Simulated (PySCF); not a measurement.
# UBP86/6-31G(d) (spherical functions) run of C2H3NSi (SMILES N#C[C][SiH3])

What is the vertical ionisation energy of C2H3NSi at UBP86/6-31G* (spherical functions)? The job is set up through a Python script.

The results are computed with PySCF 2.14.0.

## Step 1: Starting point

The species is C2H3NSi (7 atoms), meant as a triplet with charge 0. As SMILES, `N#C[C][SiH3]`. The shape is that of a GFN2-xTB optimisation.

Bond lengths: N1–C2 1.188 Å, C2–C3 1.292 Å, C3–Si4 1.827 Å, Si4–H5 1.465 Å, Si4–H6 1.465 Å, Si4–H7 1.465 Å. Angles: N1–C2–C3 179.8°, C2–C3–Si4 179.5°, C3–Si4–H5 107.6°, C3–Si4–H6 107.6°, C3–Si4–H7 107.5°, H5–Si4–H6 111.3°, H5–Si4–H7 111.3°, H6–Si4–H7 111.3°.

## Step 2: The energy at UBP86/6-31G(d) (spherical functions)

Input file run.py:

```python
from pyscf import gto, dft

mol = gto.M(
    atom='''
N      3.340620    -3.867343     3.144372
C      2.089168    -2.418037     1.971098
C      0.736143    -0.835939     0.695155
Si    -1.191321     1.378366    -1.121893
H      0.512777     3.257340    -2.229518
H     -2.986599     2.557555     0.624838
H     -2.500788    -0.071942    -3.084033
''',
    unit='bohr',
    max_memory=1860,
    spin=2,
    basis='6-31g*',
    verbose=3,
)

myscf = dft.UKS(mol)
myscf.xc = 'bp86'
myscf.conv_tol = 1e-10
myscf.grids.level = 1
myscf.kernel()
if not myscf.converged:
    myscf = myscf.newton().run(myscf.mo_coeff, myscf.mo_occ)

energy = myscf.e_tot
print('E(%s) = %.9f' % ('BP86', energy))
```

Started as:

```sh
$ OMP_NUM_THREADS=1 python run.py
```

What it wrote:

```text
WARN: HOMO -0.239630554049954 >= LUMO -0.239658158042577

converged SCF energy = -422.133841635464  <S^2> = 2.0234946  2S+1 = 3.0156224
E(BP86) = -422.133841635
```

Wall time 3.9 s (1 thread of Arm Neoverse V1, shared host); peak memory 0.2 GiB.

## Step 3: The doublet cation at the same level

Input file calc.py:

```python
from pyscf import gto, dft

system = gto.M(
    atom='''
N      1.767780    -2.046510     1.663930
C      1.105540    -1.279570     1.043060
C      0.389550    -0.442360     0.367860
Si    -0.630420     0.729400    -0.593680
H      0.271350     1.723710    -1.179810
H     -1.580440     1.353400     0.330650
H     -1.323360    -0.038070    -1.632000
''',
    basis='6-31g*',
    max_memory=1860,
    spin=1,
    charge=1,
    verbose=4,
)

mf = dft.UKS(system, xc='bp86')
mf.conv_tol = 1e-10
mf.grids.level = 1
mf.kernel()
if not mf.converged:
    mf = mf.newton().run(mf.mo_coeff, mf.mo_occ)

energy = mf.e_tot
print(f'total energy: {energy:.8f} hartree')
```

Started as:

```sh
$ OMP_NUM_THREADS=1 python calc.py
```

What it wrote:

```text
PySCF version 2.14.0

[INPUT] num. atoms = 7
[INPUT] num. electrons = 35
[INPUT] charge = 1
[INPUT] spin (= nelec alpha-beta = 2S) = 1
[INPUT] symmetry False subgroup None
[INPUT] Mole.unit = angstrom
[INPUT] Symbol           X                Y                Z      unit          X                Y                Z       unit  Magmom
[INPUT]  1 N      1.767780000000  -2.046510000000   1.663930000000 AA    3.340620048484  -3.867343411184   3.144371990448 Bohr   0.0
[INPUT]  2 C      1.105540000000  -1.279570000000   1.043060000000 AA    2.089167819752  -2.418036857210   1.971097731489 Bohr   0.0
[INPUT]  3 C      0.389550000000  -0.442360000000   0.367860000000 AA    0.736142811824  -0.835939248463   0.695154652183 Bohr   0.0
[INPUT]  4 Si    -0.630420000000   0.729400000000  -0.593680000000 AA   -1.191321143448   1.378366235258  -1.121892605632 Bohr   0.0
[INPUT]  5 H      0.271350000000   1.723710000000  -1.179810000000 AA    0.512777183901   3.257339818174  -2.229517779023 Bohr   0.0
[INPUT]  6 H     -1.580440000000   1.353400000000   0.330650000000 AA   -2.986598756308   2.557555336986   0.624837943087 Bohr   0.0
[INPUT]  7 H     -1.323360000000  -0.038070000000  -1.632000000000 AA   -2.500787964204  -0.071941873562  -3.084033035290 Bohr   0.0

nuclear repulsion = 117.163157475147
number of shells = 32
number of NR pGTOs = 144
number of NR cGTOs = 66
basis = 6-31g*
ecp = {}

******** <class 'pyscf.dft.uks.UKS'> ********
method = UKS
initial guess = minao
damping factor = 0
level_shift factor = 0
DIIS = <class 'pyscf.scf.diis.CDIIS'>
diis_start_cycle = 1
diis_space = 8
diis_damp = 0
SCF conv_tol = 1e-10
SCF conv_tol_grad = None
SCF max_cycles = 50
direct_scf = True
direct_scf_tol = 1e-13
number electrons alpha = 18  beta = 17
XC library pyscf.dft.libxc version 7.0.0
    S. Lehtola, C. Steigemann, M. J.T. Oliveira, and M. A.L. Marques.,  SoftwareX 7, 1–5 (2018)
XC functionals = bp86
    A. D. Becke.,  Phys. Rev. A 38, 3098 (1988)
    J. P. Perdew.,  Phys. Rev. B 33, 8822 (1986)
radial grids:
    Treutler-Ahlrichs [JCP 102, 346 (1995); DOI:10.1063/1.469408] (M4) radial grids

becke partition: Becke, JCP 88, 2547 (1988); DOI:10.1063/1.454033
pruning grids: <function nwchem_prune>
grids dens level: 1
symmetrized grids: False
atomic radii adjust function: <function treutler_atomic_radii_adjust>
small_rho_cutoff = 0
Set gradient conv threshold to 1e-05
tot grids = 29312
init E= -422.440708089097

[... the frontier-level lines of each cycle are left out ...]


cycle= 1 E= -421.743111784177  delta_E= 0.698  |g|= 0.214  |ddm|= 2.19
cycle= 2 E= -421.362229948292  delta_E= 0.381  |g|= 0.82  |ddm|= 0.938
cycle= 3 E= -421.775327547687  delta_E= -0.413  |g|= 0.0899  |ddm|= 0.645
cycle= 4 E= -421.77137000836  delta_E= 0.00396  |g|= 0.123  |ddm|= 0.194
cycle= 5 E= -421.780445267692  delta_E= -0.00908  |g|= 0.0209  |ddm|= 0.138
cycle= 6 E= -421.780803996658  delta_E= -0.000359  |g|= 0.00716  |ddm|= 0.0345
cycle= 7 E= -421.780837545857  delta_E= -3.35e-05  |g|= 0.00382  |ddm|= 0.0131
cycle= 8 E= -421.780850326664  delta_E= -1.28e-05  |g|= 0.00108  |ddm|= 0.00624
cycle= 9 E= -421.780851505285  delta_E= -1.18e-06  |g|= 0.000366  |ddm|= 0.00207
cycle= 10 E= -421.780851705522  delta_E= -2e-07  |g|= 0.000154  |ddm|= 0.00137
cycle= 11 E= -421.780851758158  delta_E= -5.26e-08  |g|= 9.12e-05  |ddm|= 0.000913
cycle= 12 E= -421.780851722698  delta_E= 3.55e-08  |g|= 0.000113  |ddm|= 0.00142
cycle= 13 E= -421.780851808984  delta_E= -8.63e-08  |g|= 9.94e-05  |ddm|= 0.000901
cycle= 14 E= -421.780851814019  delta_E= -5.04e-09  |g|= 9.92e-05  |ddm|= 0.000155
cycle= 15 E= -421.780851857265  delta_E= -4.32e-08  |g|= 9.95e-05  |ddm|= 0.00134
cycle= 16 E= -421.780851880642  delta_E= -2.34e-08  |g|= 0.000101  |ddm|= 0.00189
cycle= 17 E= -421.780852180941  delta_E= -3e-07  |g|= 9.6e-05  |ddm|= 0.0102
cycle= 18 E= -421.780852861951  delta_E= -6.81e-07  |g|= 9.67e-05  |ddm|= 0.0192
cycle= 19 E= -421.7808528674  delta_E= -5.45e-09  |g|= 9.69e-05  |ddm|= 0.000218
cycle= 20 E= -421.78085259514  delta_E= 2.72e-07  |g|= 8.26e-05  |ddm|= 0.0077
cycle= 21 E= -421.780853122777  delta_E= -5.28e-07  |g|= 8.95e-05  |ddm|= 0.0158
cycle= 22 E= -421.780853635718  delta_E= -5.13e-07  |g|= 0.000144  |ddm|= 0.0273
cycle= 23 E= -421.780853791299  delta_E= -1.56e-07  |g|= 0.000111  |ddm|= 0.00789
cycle= 24 E= -421.780853908889  delta_E= -1.18e-07  |g|= 0.000149  |ddm|= 0.0263
cycle= 25 E= -421.780853927243  delta_E= -1.84e-08  |g|= 6.43e-05  |ddm|= 0.000179
cycle= 26 E= -421.780853947376  delta_E= -2.01e-08  |g|= 6.01e-05  |ddm|= 0.00548
cycle= 27 E= -421.780853960926  delta_E= -1.36e-08  |g|= 1.29e-05  |ddm|= 0.00585
cycle= 28 E= -421.780853960661  delta_E= 2.65e-10  |g|= 2.59e-05  |ddm|= 0.00315
cycle= 29 E= -421.780853961478  delta_E= -8.17e-10  |g|= 1.23e-06  |ddm|= 0.00106
cycle= 30 E= -421.780853961476  delta_E= 2.39e-12  |g|= 1.36e-06  |ddm|= 2.37e-05
Extra cycle  E= -421.780853961475  delta_E= 7.96e-13  |g|= 2.18e-06  |ddm|= 4.34e-06
converged SCF energy = -421.780853961475  <S^2> = 0.7606747  2S+1 = 2.0106464
total energy: -421.78085396 hartree
```

It took 7.2 s on 1 thread of Arm Neoverse V1, shared host; peak memory 0.21 GiB.

## Step 4: Summary of results

At UBP86/6-31G* (spherical functions):

```
                                           quantity          value
                      triplet C2H3NSi: total energy  -422.13384 Eh
                     triplet C2H3NSi: dipole moment         3.48 D
triplet C2H3NSi: HOMO energy (highest over α and β)       -6.21 eV
 triplet C2H3NSi: LUMO energy (lowest over α and β)       -4.45 eV
                              triplet C2H3NSi: ⟨S²⟩          2.023
                       doublet cation: total energy  -421.78085 Eh
 doublet cation: HOMO energy (highest over α and β)      -13.11 eV
  doublet cation: LUMO energy (lowest over α and β)      -12.88 eV
                               doublet cation: ⟨S²⟩          0.761
 vertical ionisation energy (to the doublet cation)       9.605 eV
```

**Reading.** Removing an electron at fixed nuclei costs 9.61 eV (927 kJ/mol). Mulliken charges (triplet C2H3NSi) run from -0.31 on N1 to +0.24 on Si4; they depend strongly on the basis.
